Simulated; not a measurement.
Geometry optimisation, DFT PBE-D3(BJ), scalar-relativistic, plane waves, PAW.

The input (input.yaml):

```yaml
crystal:
  lattice:
    - [5.956668, 0.0, 0.0]
    - [2.978334, 5.158625, 0.0]
    - [0.0, 0.0, 17.079498]
  atoms:
    - { symbol: Mg, position: [0.0, 0.0, 0.0585497] }
    - { symbol: O, position: [0.3333333, 0.8333333, 0.1297403] }
    - { symbol: Mg, position: [0.0, 0.5, 0.0585497] }
    - { symbol: O, position: [0.3333333, 0.3333333, 0.1297403] }
    - { symbol: Mg, position: [0.5, 0.0, 0.0585497] }
    - { symbol: O, position: [0.8333333, 0.8333333, 0.1297403] }
    - { symbol: Mg, position: [0.5, 0.5, 0.0585497] }
    - { symbol: O, position: [0.8333333, 0.3333333, 0.1297403] }
    - { symbol: Mg, position: [0.6666667, 0.6666667, 0.2009309] }
    - { symbol: O, position: [0.0, 0.5, 0.2721215] }
    - { symbol: Mg, position: [0.6666667, 0.1666667, 0.2009309] }
    - { symbol: O, position: [0.0, 0.0, 0.2721215] }
    - { symbol: Mg, position: [0.1666667, 0.6666667, 0.2009309] }
    - { symbol: O, position: [0.5, 0.5, 0.2721215] }
    - { symbol: Mg, position: [0.1666667, 0.1666667, 0.2009309] }
    - { symbol: O, position: [0.5, 0.0, 0.2721215] }
    - { symbol: Mg, position: [0.3333333, 0.3333333, 0.3433121] }
    - { symbol: O, position: [0.6666667, 0.1666667, 0.4145027] }
    - { symbol: Mg, position: [0.3333333, 0.8333333, 0.3433121] }
    - { symbol: O, position: [0.6666667, 0.6666667, 0.4145027] }
    - { symbol: Mg, position: [0.8333333, 0.3333333, 0.3433121] }
    - { symbol: O, position: [0.1666667, 0.1666667, 0.4145027] }
    - { symbol: Mg, position: [0.8333333, 0.8333333, 0.3433121] }
    - { symbol: O, position: [0.1666667, 0.6666667, 0.4145027] }
    - { symbol: Si, position: [0.3916203, 0.0439864, 0.4964723], spin: 1.0 }
    - { symbol: H, position: [0.668138, -0.0280426, 0.5094704] }
    - { symbol: H, position: [0.1871336, 0.3204969, 0.5094704] }
    - { symbol: H, position: [0.3195894, -0.1604953, 0.5094704] }
magnetization:
  spin_polarized: true
basis:
  ecutwfc: 420.0
kpoints:
  mp_grid: { grid: [2, 2, 1] }
hamiltonian:
  xc: pbe
  dispersion: d3bj
  pseudopotentials: { kind: paw, paw: { folder: soft_1 } }
scf:
  occupations: { method: gaussian, width: 0.05 }
  lower_state_search: "off"
relax:
  f_tol: 0.03
  max_steps: 60
  adjacent_minimum: "off"
  constraints: [{ sites: [0, 1, 2, 3, 4, 5, 6, 7] }]
```

Launched with:

```bash
$ dft run input.yaml --threads 4 --pin off --max-ram 10240MiB --backend cpu --events-out ev --progress --plain --runs-dir out
```

**Question.** Where does it end, and by what steps?

**Answer.** The run converged. Limits of this set-up: coarse k mesh, thin slab, slab without dipole correction, a typed lattice constant that wasn't relaxed here. After 14 steps the energy has fallen by 8.835 eV; H27 moved furthest, 1.94 Å. Parted: Si25–H26 (1.50 → 2.67 Å). Joined: O18–H26 (1.99 → 0.97 Å), O20–Si25 (2.45 → 1.67 Å).

```csv
step,energy less start (eV),largest force component (eV/Å),accepted
0,0.0000,2.871,yes
1,-1.4522,2.211,yes
2,-2.4251,0.860,yes
3,-2.9001,1.640,yes
4,-4.0463,2.095,yes
5,-5.4904,3.336,yes
6,-6.8817,3.659,yes
7,-7.4663,5.379,yes
8,-8.2412,1.366,yes
9,-8.5638,0.449,yes
10,-8.7183,0.404,yes
11,-8.7975,0.152,yes
12,-8.8323,0.041,yes
13,-8.8340,0.056,yes
14,-8.8346,0.019,yes
```

```xyz
28
Lattice="5.9567 0.0000 0.0000 2.9783 5.1586 0.0000 0.0000 0.0000 17.0795" Properties=species:S:1:pos:R:3
Mg 0.000 0.000 1.000
O 4.468 4.299 2.216
Mg 1.489 2.579 1.000
O 2.978 1.720 2.216
Mg 2.978 0.000 1.000
O 7.446 4.299 2.216
Mg 4.468 2.579 1.000
O 5.957 1.720 2.216
Mg 5.967 3.432 3.537
O 1.460 2.563 4.708
Mg 4.481 0.868 3.556
O 0.006 0.010 4.614
Mg 2.959 3.428 3.536
O 4.478 2.580 4.614
Mg 1.487 0.873 3.537
O 2.987 0.005 4.646
Mg 3.013 1.727 6.042
O 4.550 0.908 6.989
Mg 4.410 4.267 5.779
O 5.878 3.617 7.129
Mg 6.085 1.795 6.203
O 1.604 0.704 7.128
Mg 7.469 4.326 6.042
O 3.007 3.456 6.859
Si 2.185 -0.457 8.176
H 4.493 0.875 7.955
H 3.221 0.141 9.085
H 1.139 -1.061 9.045
```

Whether the end is a true minimum wasn't checked by a vibrational analysis.

Run time: 2 min on 4 threads of Arm Neoverse V2, on a shared host, peak memory 1.5 GiB.
